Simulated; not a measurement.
# C₄H₉BFN: single points with varied inputs

How do the results and run time of C₄H₉BFN respond when the settings are drawn wide?

Computed with an electronic-structure code, Gaussian basis. Level: the settings change from run to run.

### Step 1. The relaxed structure

The structure was relaxed beforehand with PBE0-D4 in a triple-zeta def2 set.

SMILES `CC#[N+][B-](C)(C)F`, 16 atoms, charge 0, spin multiplicity 1.

Atoms are counted from 1 here; the program's logs count them from 0.

Bond lengths: C1–C2 1.443 Å, C1–H8 1.091 Å, C1–H9 1.091 Å, C1–H10 1.091 Å, C2–N3 1.141 Å, N3–B4 1.693 Å, B4–C5 1.602 Å, B4–C6 1.602 Å, B4–F7 1.395 Å, C5–H11 1.095 Å, C5–H12 1.095 Å, C5–H13 1.095 Å, C6–H14 1.095 Å, C6–H15 1.095 Å, C6–H16 1.095 Å. Angles: C2–C1–H8 109.8°, C2–C1–H9 109.8°, C2–C1–H10 109.4°, H8–C1–H9 109.3°, H8–C1–H10 109.2°, H9–C1–H10 109.2°, C1–C2–N3 179.8°, C2–N3–B4 179.4°, N3–B4–C5 104.2°, N3–B4–C6 104.2°, N3–B4–F7 101.6°, C5–B4–C6 117.4°, C5–B4–F7 113.6°, C6–B4–F7 113.6°, B4–C5–H11 108.6°, B4–C5–H12 113.1°, B4–C5–H13 112.5°, H11–C5–H12 107.0° and more.

### Step 2. CAM-B3LYP/cc-pVTZ

Set apart from the defaults: charge +1, multiplicity 2, density fitting with cc-pVTZ-jkfit, a point charge of 0.50 e beside it, D3(BJ) with three-body dispersion, relativity set to scalar, high accuracy.

in.yaml reads:

```yaml
crystal:
  periodic: [false, false, false]
  atoms:
    - {symbol: C, position_ang: [1.745577, 0.480188, 2.563707]}
    - {symbol: C, position_ang: [0.994922, 0.390262, 1.334679]}
    - {symbol: N, position_ang: [0.402920, 0.322655, 0.361429]}
    - {symbol: B, position_ang: [-0.467320, 0.236222, -1.088688]}
    - {symbol: C, position_ang: [0.091321, -1.085112, -1.802751]}
    - {symbol: C, position_ang: [-2.001586, 0.232227, -0.626384]}
    - {symbol: F, position_ang: [-0.078453, 1.417998, -1.720070]}
    - {symbol: H, position_ang: [1.066231, 0.436700, 3.416270]}
    - {symbol: H, position_ang: [2.455488, -0.345964, 2.625152]}
    - {symbol: H, position_ang: [2.291348, 1.424693, 2.587811]}
    - {symbol: H, position_ang: [-0.425107, -1.210669, -2.759986]}
    - {symbol: H, position_ang: [-0.086381, -1.995545, -1.221762]}
    - {symbol: H, position_ang: [1.162275, -1.022664, -2.020708]}
    - {symbol: H, position_ang: [-2.635534, 0.180940, -1.517588]}
    - {symbol: H, position_ang: [-2.278781, 1.143200, -0.086370]}
    - {symbol: H, position_ang: [-2.259819, -0.627731, -0.000441]}
basis:
  gaussian: {orbitals: cc-pVTZ, fitting: {mean_field: cc-pVTZ-jkfit}, point_charges: [{charge: 0.50, position_ang: [5.150, 0.179, 0.918]}]}
total_charge: 1
magnetization: {spin_polarized: true, initial_magnetization: 1}
hamiltonian: {xc: {name: CAM-B3LYP}, dispersion: d3bjatm, pseudopotentials: {relativity: scalar}}
accuracy: high
```

Command:

```
$ dft run in.yaml --threads 4 --pin off --events-out ev --progress --plain --max-ram 11315MiB
```

What it wrote:

```text
Functional definition: CAM-B3LYP
  name "CAM-B3LYP"
  cite "Yanai, Tew & Handy, Chem. Phys. Lett. 393, 51 (2004) doi:10.1016/j.cplett.2004.06.011"
  cite "Iikura, Tsuneda, Yanai & Hirao, J. Chem. Phys. 115, 3540 (2001) doi:10.1063/1.1383587"
  cite "Becke, Phys. Rev. A 38, 3098 (1988) doi:10.1103/PhysRevA.38.3098"
  cite "Lee, Yang & Parr, Phys. Rev. B 37, 785 (1988) doi:10.1103/PhysRevB.37.785"
  cite "Vosko, Wilk & Nusair, Can. J. Phys. 58, 1200 (1980) doi:10.1139/p80-159"
  parameter alpha = 0.19
  parameter beta = 0.46
  parameter omega = 0.33/bohr
  parameter ac = 0.81
  # Exact exchange under (alpha + beta erf(omega r))/r, Becke's under what is left of 1/r.
  exchange = (1 - alpha - beta)*b88_x + beta*b88_x_sr(omega) + alpha*exact_x + beta*exact_x_lr(omega)
  correlation = (1 - ac)*vwn5_c + ac*lyp_c
823 factors; integrals over basis functions are off by at most 8.3e-1 eV
823 factors; integrals over basis functions are off by at most 2.8e-7 eV
mean field evaluation 1: about -9159.5341 eV, gradient 5.9e1 eV
mean field evaluation 2: about -9157.4108 eV, gradient 6.6e1 eV
mean field evaluation 4: about -9172.6793 eV, gradient 2.7e0 eV
mean field evaluation 8: about -9172.7119 eV, gradient 3.9e-1 eV
mean field evaluation 16: about -9172.7142 eV, gradient 9.0e-4 eV
mean field evaluation 32: about -9172.7142 eV, gradient 1.8e-7 eV
mean field -9172.71420671 eV, -337.0910296076 hartree, gradient 3.4e-8 eV, S^2 0.755504; 0 other end points of the search recorded, 0 dependent functions left out
reference -9172.71423346 eV, -337.0910305906 hartree; 27, 26 occupied and 309, 310 virtual orbitals, 823 factors
Total energy: -9172.94943220 eV, -337.0996739851 hartree
Relativity: scalar
```

Wall time 18 s (4 threads of Arm Neoverse V2, shared host); peak memory 1.6 GiB.

⟨S²⟩ 0.756.

### Step 3. RPBE/def2-mTZVPP

Set apart from the defaults: D4 dispersion, high accuracy.

in.yaml: that of step 2 with these lines changed.

```diff
@@ -20,6 +20,4 @@
 basis:
-  gaussian: {orbitals: cc-pVTZ, fitting: {mean_field: cc-pVTZ-jkfit}, point_charges: [{charge: 0.50, position_ang: [5.150, 0.179, 0.918]}]}
-total_charge: 1
-magnetization: {spin_polarized: true, initial_magnetization: 1}
-hamiltonian: {xc: {name: CAM-B3LYP}, dispersion: d3bjatm, pseudopotentials: {relativity: scalar}}
+  gaussian: {orbitals: def2-mTZVPP}
+hamiltonian: {xc: {name: RPBE}, dispersion: d4}
 accuracy: high
```

Same command.

What it wrote:

```text
Functional definition: RPBE
  name "RPBE"
  cite "Hammer, Hansen & Nørskov, Phys. Rev. B 59, 7413 (1999) doi:10.1103/PhysRevB.59.7413"
  cite "Perdew, Burke & Ernzerhof, Phys. Rev. Lett. 77, 3865 (1996) doi:10.1103/PhysRevLett.77.3865"
  parameter kappa = 0.804
  parameter beta = 0.06672455060314922
  exchange = rpbe_x(kappa = kappa, mu = beta*pi^2/3)
  correlation = pbe_c(beta = beta)
4178 factors; integrals over basis functions are off by at most 1.6e-8 eV
mean field evaluation 1: about -9163.0121 eV, gradient 9.5e1 eV
mean field evaluation 2: about -9122.0232 eV, gradient 1.5e2 eV
mean field evaluation 4: about -9182.2778 eV, gradient 1.8e1 eV
mean field evaluation 8: about -9182.9155 eV, gradient 8.3e-1 eV
mean field evaluation 16: about -9182.9093 eV, gradient 1.7e-4 eV
mean field -9182.90933785 eV, -337.4656937664 hartree, gradient 5.6e-8 eV, S^2 0.000000; 0 other end points of the search recorded, 0 dependent functions left out
reference -9182.90934273 eV, -337.4656939460 hartree; 27, 27 occupied and 161, 161 virtual orbitals, 4178 factors
Total energy: -9184.03674987 eV, -337.5071253939 hartree
```

It took 7 s on 4 threads of Arm Neoverse V2, shared host; peak memory 0.97 GiB.

### Step 4. revPBE/def2-mTZVP

This run has charge +1, multiplicity 2, D3(BJ) with three-body dispersion, high accuracy.

in.yaml: that of step 3 with these lines changed.

```diff
@@ -20,4 +20,7 @@
 basis:
-  gaussian: {orbitals: def2-mTZVPP}
-hamiltonian: {xc: {name: RPBE}, dispersion: d4}
+  gaussian: {orbitals: def2-mTZVP}
+total_charge: 1
+magnetization: {spin_polarized: true, initial_magnetization: 1}
+hamiltonian: {xc: {name: revPBE}, dispersion: d3bjatm}
 accuracy: high
+output: {forces: true}
```

The command is unchanged.

What it wrote (excerpt; [...] marks lines left out):

```text
Functional definition: revPBE
  name "revPBE"
  cite "Zhang & Yang, Phys. Rev. Lett. 80, 890 (1998) doi:10.1103/PhysRevLett.80.890"
  cite "Perdew, Burke & Ernzerhof, Phys. Rev. Lett. 77, 3865 (1996) doi:10.1103/PhysRevLett.77.3865"
[...]
3405 factors; integrals over basis functions are off by at most 1.8e-8 eV
[...]
mean field -9170.88863170 eV, -337.0239409633 hartree, gradient 2.5e-8 eV, S^2 0.751801; 2 other end points of the search recorded, 0 dependent functions left out
[...]
reference -9170.88863808 eV, -337.0239411978 hartree; 27, 26 occupied and 133, 134 virtual orbitals, 3405 factors
Total energy: -9171.66948429 eV, -337.0526367669 hartree
Atom 0 at     1.745577     0.480188     2.563707 Å, force    -0.123243     0.041537    -0.244137 eV/Å
Atom 1 at     0.994922     0.390262     1.334679 Å, force     1.305789     0.142300     2.148757 eV/Å
[...]
Atom 6 at    -0.078453     1.417998    -1.720070 Å, force    -0.523049    -0.917855     0.096630 eV/Å
Atom 7 at     1.066231     0.436700     3.416270 Å, force    -0.196288    -0.031283     0.252795 eV/Å
Atom 8 at     2.455488    -0.345964     2.625152 Å, force     0.198720    -0.252829     0.027386 eV/Å
Atom 9 at     2.291348     1.424693     2.587811 Å, force     0.161428     0.267432     0.014216 eV/Å
Atom 10 at    -0.425107    -1.210669    -2.759986 Å, force    -0.243061     0.143192    -0.122535 eV/Å
Atom 11 at    -0.086381    -1.995545    -1.221762 Å, force    -0.220790     0.093466     0.320924 eV/Å
Atom 12 at     1.162275    -1.022664    -2.020708 Å, force     0.252511     0.680309     0.282668 eV/Å
Atom 13 at    -2.635534     0.180940    -1.517588 Å, force     0.065500    -0.051118    -0.295844 eV/Å
Atom 14 at    -2.278781     1.143200    -0.086370 Å, force     0.643441     0.434693     0.063545 eV/Å
Atom 15 at    -2.259819    -0.627731    -0.000441 Å, force     0.316673    -0.244849     0.018947 eV/Å
Dipole moment:     0.221146    -0.358654     0.792276 e Å
```

It took 11 s on 4 threads of Arm Neoverse V2, shared host; peak memory 0.83 GiB.

Largest force 4.270 eV/Å, ⟨S²⟩ 0.752.

### Step 5. wB97X/def2-TZVP

Options: atoms shaken by 0.08 Å, the search for lower states set to full.

in.yaml reads:

```yaml
crystal:
  periodic: [false, false, false]
  atoms:
    - {symbol: C, position_ang: [1.650582, 0.508216, 2.697990]}
    - {symbol: C, position_ang: [0.903391, 0.464329, 1.308230]}
    - {symbol: N, position_ang: [0.353883, 0.361523, 0.345741]}
    - {symbol: B, position_ang: [-0.452579, 0.314753, -1.135097]}
    - {symbol: C, position_ang: [-0.078546, -1.226100, -1.779646]}
    - {symbol: C, position_ang: [-1.878614, 0.303814, -0.668236]}
    - {symbol: F, position_ang: [-0.171831, 1.319401, -1.746508]}
    - {symbol: H, position_ang: [1.029415, 0.512724, 3.355184]}
    - {symbol: H, position_ang: [2.383413, -0.383518, 2.612769]}
    - {symbol: H, position_ang: [2.261077, 1.383603, 2.602409]}
    - {symbol: H, position_ang: [-0.441667, -1.030162, -2.890758]}
    - {symbol: H, position_ang: [-0.216014, -2.001653, -1.070721]}
    - {symbol: H, position_ang: [1.035059, -0.964920, -1.937439]}
    - {symbol: H, position_ang: [-2.632019, 0.177878, -1.513141]}
    - {symbol: H, position_ang: [-2.383903, 0.990933, -0.082223]}
    - {symbol: H, position_ang: [-2.292537, -0.558698, 0.011955]}
basis:
  gaussian: {orbitals: def2-TZVP}
hamiltonian: {xc: {name: wB97X}}
scf: {lower_state_search: full}
output: {forces: true}
```

Launched as before.

What it wrote (excerpt; [...] marks lines left out):

```text
Functional definition: wB97X
  name "wB97X"
  cite "Chai & Head-Gordon, J. Chem. Phys. 128, 084106 (2008) doi:10.1063/1.2834918"
  cite "Becke, J. Chem. Phys. 107, 8554 (1997) doi:10.1063/1.475007"
[...]
  # The coefficients of nought are those of the uniform gas.
[...]
      + exact_x_lr(omega)
[...]
      + integral(e_c_pw_opposite_spin*poly(b97_u_opposite, 1, cos1, cos2, cos3, cos4))
1596 factors; their error is unknown
447 factors; integrals over basis functions are off by at most 9.7e-6 eV
[...]
mean field -9177.22899820 eV, -337.2569451345 hartree, gradient 3.5e-5 eV, S^2 0.000000; 0 other end points of the search recorded, 0 dependent functions left out
[...]
reference -9177.22895575 eV, -337.2569435745 hartree; 27, 27 occupied and 244, 244 virtual orbitals, 1596 factors
Total energy: -9177.22895575 eV, -337.2569435745 hartree
[...]
Atom 6 at    -0.171831     1.319401    -1.746508 Å, force     3.438407     8.001217    -5.393216 eV/Å
Atom 7 at     1.029415     0.512724     3.355184 Å, force    -7.168403    -0.128596     8.194520 eV/Å
Atom 8 at     2.383413    -0.383518     2.612769 Å, force    -1.464267     1.306982     0.685151 eV/Å
Atom 9 at     2.261077     1.383603     2.602409 Å, force     0.234030     0.645622     0.469091 eV/Å
Atom 10 at    -0.441667    -1.030162    -2.890758 Å, force     0.004773    -1.707775     2.380102 eV/Å
Atom 11 at    -0.216014    -2.001653    -1.070721 Å, force    -0.584743    -1.189999    -0.255553 eV/Å
Atom 12 at     1.035059    -0.964920    -1.937439 Å, force    -1.038976    -1.294092     0.257335 eV/Å
Atom 13 at    -2.632019     0.177878    -1.513141 Å, force     1.135880     0.194083     0.418989 eV/Å
Atom 14 at    -2.383903     0.990933    -0.082223 Å, force    -0.262871     2.863975     1.058536 eV/Å
Atom 15 at    -2.292537    -0.558698     0.011955 Å, force     1.458084     0.499957    -1.256091 eV/Å
Dipole moment:     0.762772     0.151753     1.441906 e Å
```

Wall time 11 s (4 threads of Arm Neoverse V2, shared host); peak memory 1.1 GiB.

Largest force 13.980 eV/Å, dipole 7.87 D.

### Step 6. RPBE/cc-pVDZ

Options: charge +1, multiplicity 2, restricted open-shell orbitals, a grid of angular degree 47, D3(BJ) dispersion.

in.yaml reads:

```yaml
crystal:
  periodic: [false, false, false]
  atoms:
    - {symbol: C, position_ang: [1.745577, 0.480188, 2.563707]}
    - {symbol: C, position_ang: [0.994922, 0.390262, 1.334679]}
    - {symbol: N, position_ang: [0.402920, 0.322655, 0.361429]}
    - {symbol: B, position_ang: [-0.467320, 0.236222, -1.088688]}
    - {symbol: C, position_ang: [0.091321, -1.085112, -1.802751]}
    - {symbol: C, position_ang: [-2.001586, 0.232227, -0.626384]}
    - {symbol: F, position_ang: [-0.078453, 1.417998, -1.720070]}
    - {symbol: H, position_ang: [1.066231, 0.436700, 3.416270]}
    - {symbol: H, position_ang: [2.455488, -0.345964, 2.625152]}
    - {symbol: H, position_ang: [2.291348, 1.424693, 2.587811]}
    - {symbol: H, position_ang: [-0.425107, -1.210669, -2.759986]}
    - {symbol: H, position_ang: [-0.086381, -1.995545, -1.221762]}
    - {symbol: H, position_ang: [1.162275, -1.022664, -2.020708]}
    - {symbol: H, position_ang: [-2.635534, 0.180940, -1.517588]}
    - {symbol: H, position_ang: [-2.278781, 1.143200, -0.086370]}
    - {symbol: H, position_ang: [-2.259819, -0.627731, -0.000441]}
basis:
  gaussian: {orbitals: cc-pVDZ, final_grid: {core_spheres: 20, valence_spheres: 16, degree: 47}}
total_charge: 1
magnetization: {spin_polarized: false, initial_magnetization: 1}
hamiltonian: {xc: {name: RPBE}, dispersion: d3bj}
```

Same command.

What it wrote:

```text
Functional definition: RPBE
  name "RPBE"
  cite "Hammer, Hansen & Nørskov, Phys. Rev. B 59, 7413 (1999) doi:10.1103/PhysRevB.59.7413"
  cite "Perdew, Burke & Ernzerhof, Phys. Rev. Lett. 77, 3865 (1996) doi:10.1103/PhysRevLett.77.3865"
  parameter kappa = 0.804
  parameter beta = 0.06672455060314922
  exchange = rpbe_x(kappa = kappa, mu = beta*pi^2/3)
  correlation = pbe_c(beta = beta)
1730 factors; their error is unknown
mean field evaluation 1: about -9152.2609 eV, gradient 9.0e1 eV
mean field evaluation 2: about -9124.6078 eV, gradient 1.3e2 eV
mean field evaluation 4: about -9171.2263 eV, gradient 8.2e0 eV
mean field evaluation 8: about -9171.3861 eV, gradient 1.7e-1 eV
mean field evaluation 16: about -9171.3161 eV, gradient 2.4e-3 eV
mean field evaluation 32: about -9169.2251 eV, gradient 3.3e0 eV
mean field -9171.31607723 eV, -337.0396492967 hartree, gradient 6.1e-5 eV, S^2 0.750000; 5 other end points of the search recorded, 0 dependent functions left out
reference -9171.31611846 eV, -337.0396508120 hartree; 27, 26 occupied and 116, 117 virtual orbitals, 1730 factors
Total energy: -9172.74347083 eV, -337.0921050442 hartree
```

Wall time 6.5 s (4 threads of Arm Neoverse V2, shared host); peak memory 0.36 GiB.

### Step 7. rPW86-PBE/pcseg-2

Options: charge +1, multiplicity 2, atoms shaken by 0.03 Å, density fitting with cc-pVTZ-jkfit, the search for lower states set to light.

in.yaml reads:

```yaml
crystal:
  periodic: [false, false, false]
  atoms:
    - {symbol: C, position_ang: [1.730336, 0.445922, 2.595868]}
    - {symbol: C, position_ang: [0.967851, 0.406238, 1.338800]}
    - {symbol: N, position_ang: [0.411090, 0.273505, 0.354146]}
    - {symbol: B, position_ang: [-0.447123, 0.243344, -1.115105]}
    - {symbol: C, position_ang: [0.116775, -1.093748, -1.808052]}
    - {symbol: C, position_ang: [-1.993852, 0.191857, -0.628717]}
    - {symbol: F, position_ang: [-0.080461, 1.442757, -1.737236]}
    - {symbol: H, position_ang: [1.019691, 0.394767, 3.403498]}
    - {symbol: H, position_ang: [2.419940, -0.356438, 2.610408]}
    - {symbol: H, position_ang: [2.307403, 1.449971, 2.556744]}
    - {symbol: H, position_ang: [-0.440353, -1.205426, -2.805220]}
    - {symbol: H, position_ang: [-0.094141, -1.952863, -1.198958]}
    - {symbol: H, position_ang: [1.179516, -1.014703, -2.048564]}
    - {symbol: H, position_ang: [-2.588485, 0.209026, -1.509411]}
    - {symbol: H, position_ang: [-2.251670, 1.119158, -0.052120]}
    - {symbol: H, position_ang: [-2.255329, -0.616998, -0.062465]}
basis:
  gaussian: {orbitals: pcseg-2, fitting: {mean_field: cc-pVTZ-jkfit}}
total_charge: 1
magnetization: {spin_polarized: true, initial_magnetization: 1}
hamiltonian: {xc: {name: rPW86-PBE}}
scf: {lower_state_search: light}
output: {forces: true}
```

Launched as before.

What it wrote (excerpt; [...] marks lines left out):

```text
Functional definition: rPW86-PBE
  name "rPW86-PBE"
  cite "Murray, Lee & Langreth, J. Chem. Theory Comput. 5, 2754 (2009) doi:10.1021/ct900365q"
  cite "Perdew, Burke & Ernzerhof, Phys. Rev. Lett. 77, 3865 (1996) doi:10.1103/PhysRevLett.77.3865"
  parent pbe
[...]
823 factors; integrals over basis functions are off by at most 7.9e-1 eV
[...]
mean field -9193.49782736 eV, -337.8548135789 hartree, gradient 4.7e-5 eV, S^2 0.752086; 2 other end points of the search recorded, 0 dependent functions left out
[...]
reference -9193.49797460 eV, -337.8548189897 hartree; 27, 26 occupied and 309, 310 virtual orbitals, 823 factors
Total energy: -9193.49797460 eV, -337.8548189897 hartree
Atom 0 at     1.730336     0.445922     2.595868 Å, force    -0.222601     2.653663    -1.607686 eV/Å
Atom 1 at     0.967851     0.406238     1.338800 Å, force     1.522835    -0.353682     2.277335 eV/Å
[...]
Atom 6 at    -0.080461     1.442757    -1.737236 Å, force    -0.532556    -1.400059     0.424382 eV/Å
Atom 7 at     1.019691     0.394767     3.403498 Å, force    -0.134882     0.108751     0.631605 eV/Å
Atom 8 at     2.419940    -0.356438     2.610408 Å, force     0.799368    -0.994877     0.091680 eV/Å
Atom 9 at     2.307403     1.449971     2.556744 Å, force    -0.816131    -1.427259     0.449159 eV/Å
Atom 10 at    -0.440353    -1.205426    -2.805220 Å, force     0.550111     0.156587     1.268588 eV/Å
Atom 11 at    -0.094141    -1.952863    -1.198958 Å, force    -0.136109    -0.406699     0.409468 eV/Å
Atom 12 at     1.179516    -1.014703    -2.048564 Å, force     0.145789     0.542867     0.376751 eV/Å
Atom 13 at    -2.588485     0.209026    -1.509411 Å, force    -0.523357    -0.105690    -1.082209 eV/Å
Atom 14 at    -2.251670     1.119158    -0.052120 Å, force     0.847021    -0.351663    -0.368122 eV/Å
Atom 15 at    -2.255329    -0.616998    -0.062465 Å, force    -0.325316    -2.424540     1.452227 eV/Å
Dipole moment:     0.209967    -0.366150     0.781523 e Å
```

It took 14 s on 4 threads of Arm Neoverse V2, shared host; peak memory 0.87 GiB.

Largest force 4.061 eV/Å, ⟨S²⟩ 0.752.

### Step 8. rPW86-PBE/def2-TZVP

Set apart from the defaults: D3(BJ) with three-body dispersion, the search for lower states set to off.

in.yaml reads:

```yaml
crystal:
  periodic: [false, false, false]
  atoms:
    - {symbol: C, position_ang: [1.745577, 0.480188, 2.563707]}
    - {symbol: C, position_ang: [0.994922, 0.390262, 1.334679]}
    - {symbol: N, position_ang: [0.402920, 0.322655, 0.361429]}
    - {symbol: B, position_ang: [-0.467320, 0.236222, -1.088688]}
    - {symbol: C, position_ang: [0.091321, -1.085112, -1.802751]}
    - {symbol: C, position_ang: [-2.001586, 0.232227, -0.626384]}
    - {symbol: F, position_ang: [-0.078453, 1.417998, -1.720070]}
    - {symbol: H, position_ang: [1.066231, 0.436700, 3.416270]}
    - {symbol: H, position_ang: [2.455488, -0.345964, 2.625152]}
    - {symbol: H, position_ang: [2.291348, 1.424693, 2.587811]}
    - {symbol: H, position_ang: [-0.425107, -1.210669, -2.759986]}
    - {symbol: H, position_ang: [-0.086381, -1.995545, -1.221762]}
    - {symbol: H, position_ang: [1.162275, -1.022664, -2.020708]}
    - {symbol: H, position_ang: [-2.635534, 0.180940, -1.517588]}
    - {symbol: H, position_ang: [-2.278781, 1.143200, -0.086370]}
    - {symbol: H, position_ang: [-2.259819, -0.627731, -0.000441]}
basis:
  gaussian: {orbitals: def2-TZVP}
hamiltonian: {xc: {name: rPW86-PBE}, dispersion: d3bjatm}
scf: {lower_state_search: off}
output: {forces: true}
```

The command is unchanged.

What it wrote (excerpt; [...] marks lines left out):

```text
Functional definition: rPW86-PBE
  name "rPW86-PBE"
  cite "Murray, Lee & Langreth, J. Chem. Theory Comput. 5, 2754 (2009) doi:10.1021/ct900365q"
  cite "Perdew, Burke & Ernzerhof, Phys. Rev. Lett. 77, 3865 (1996) doi:10.1103/PhysRevLett.77.3865"
  parent pbe
[...]
1596 factors; their error is unknown
[...]
mean field -9202.53171701 eV, -338.1868029000 hartree, gradient 8.5e-6 eV, S^2 0.000000; 0 other end points of the search recorded, 0 dependent functions left out
[...]
reference -9202.53185583 eV, -338.1868080016 hartree; 27, 27 occupied and 244, 244 virtual orbitals, 1596 factors
Total energy: -9202.84464028 eV, -338.1983026180 hartree
Atom 0 at     1.745577     0.480188     2.563707 Å, force     0.017990     0.002287     0.027916 eV/Å
Atom 1 at     0.994922     0.390262     1.334679 Å, force     0.646267     0.079041     1.057915 eV/Å
[...]
Atom 8 at     2.455488    -0.345964     2.625152 Å, force     0.106436    -0.095004     0.044387 eV/Å
Atom 9 at     2.291348     1.424693     2.587811 Å, force     0.085337     0.112903     0.038480 eV/Å
Atom 10 at    -0.425107    -1.210669    -2.759986 Å, force    -0.061454    -0.023593    -0.118346 eV/Å
Atom 11 at    -0.086381    -1.995545    -1.221762 Å, force    -0.013441    -0.122561     0.061910 eV/Å
Atom 12 at     1.162275    -1.022664    -2.020708 Å, force     0.130075    -0.003181    -0.027704 eV/Å
Atom 13 at    -2.635534     0.180940    -1.517588 Å, force    -0.084747    -0.009006    -0.105188 eV/Å
Atom 14 at    -2.278781     1.143200    -0.086370 Å, force    -0.042402     0.105505     0.069509 eV/Å
Atom 15 at    -2.259819    -0.627731    -0.000441 Å, force    -0.047135    -0.101318     0.080976 eV/Å
Dipole moment:     0.708816    -0.119975     1.391759 e Å
Checks for a lower state left out: stability, starts, cluster_reference, orbital_swaps, neighbouring_geometries, increment
```

Wall time 4.8 s (4 threads of Arm Neoverse V2, shared host); peak memory 0.39 GiB.

Largest force 1.281 eV/Å, dipole 7.52 D.

(Continued in part 2 of 2.)
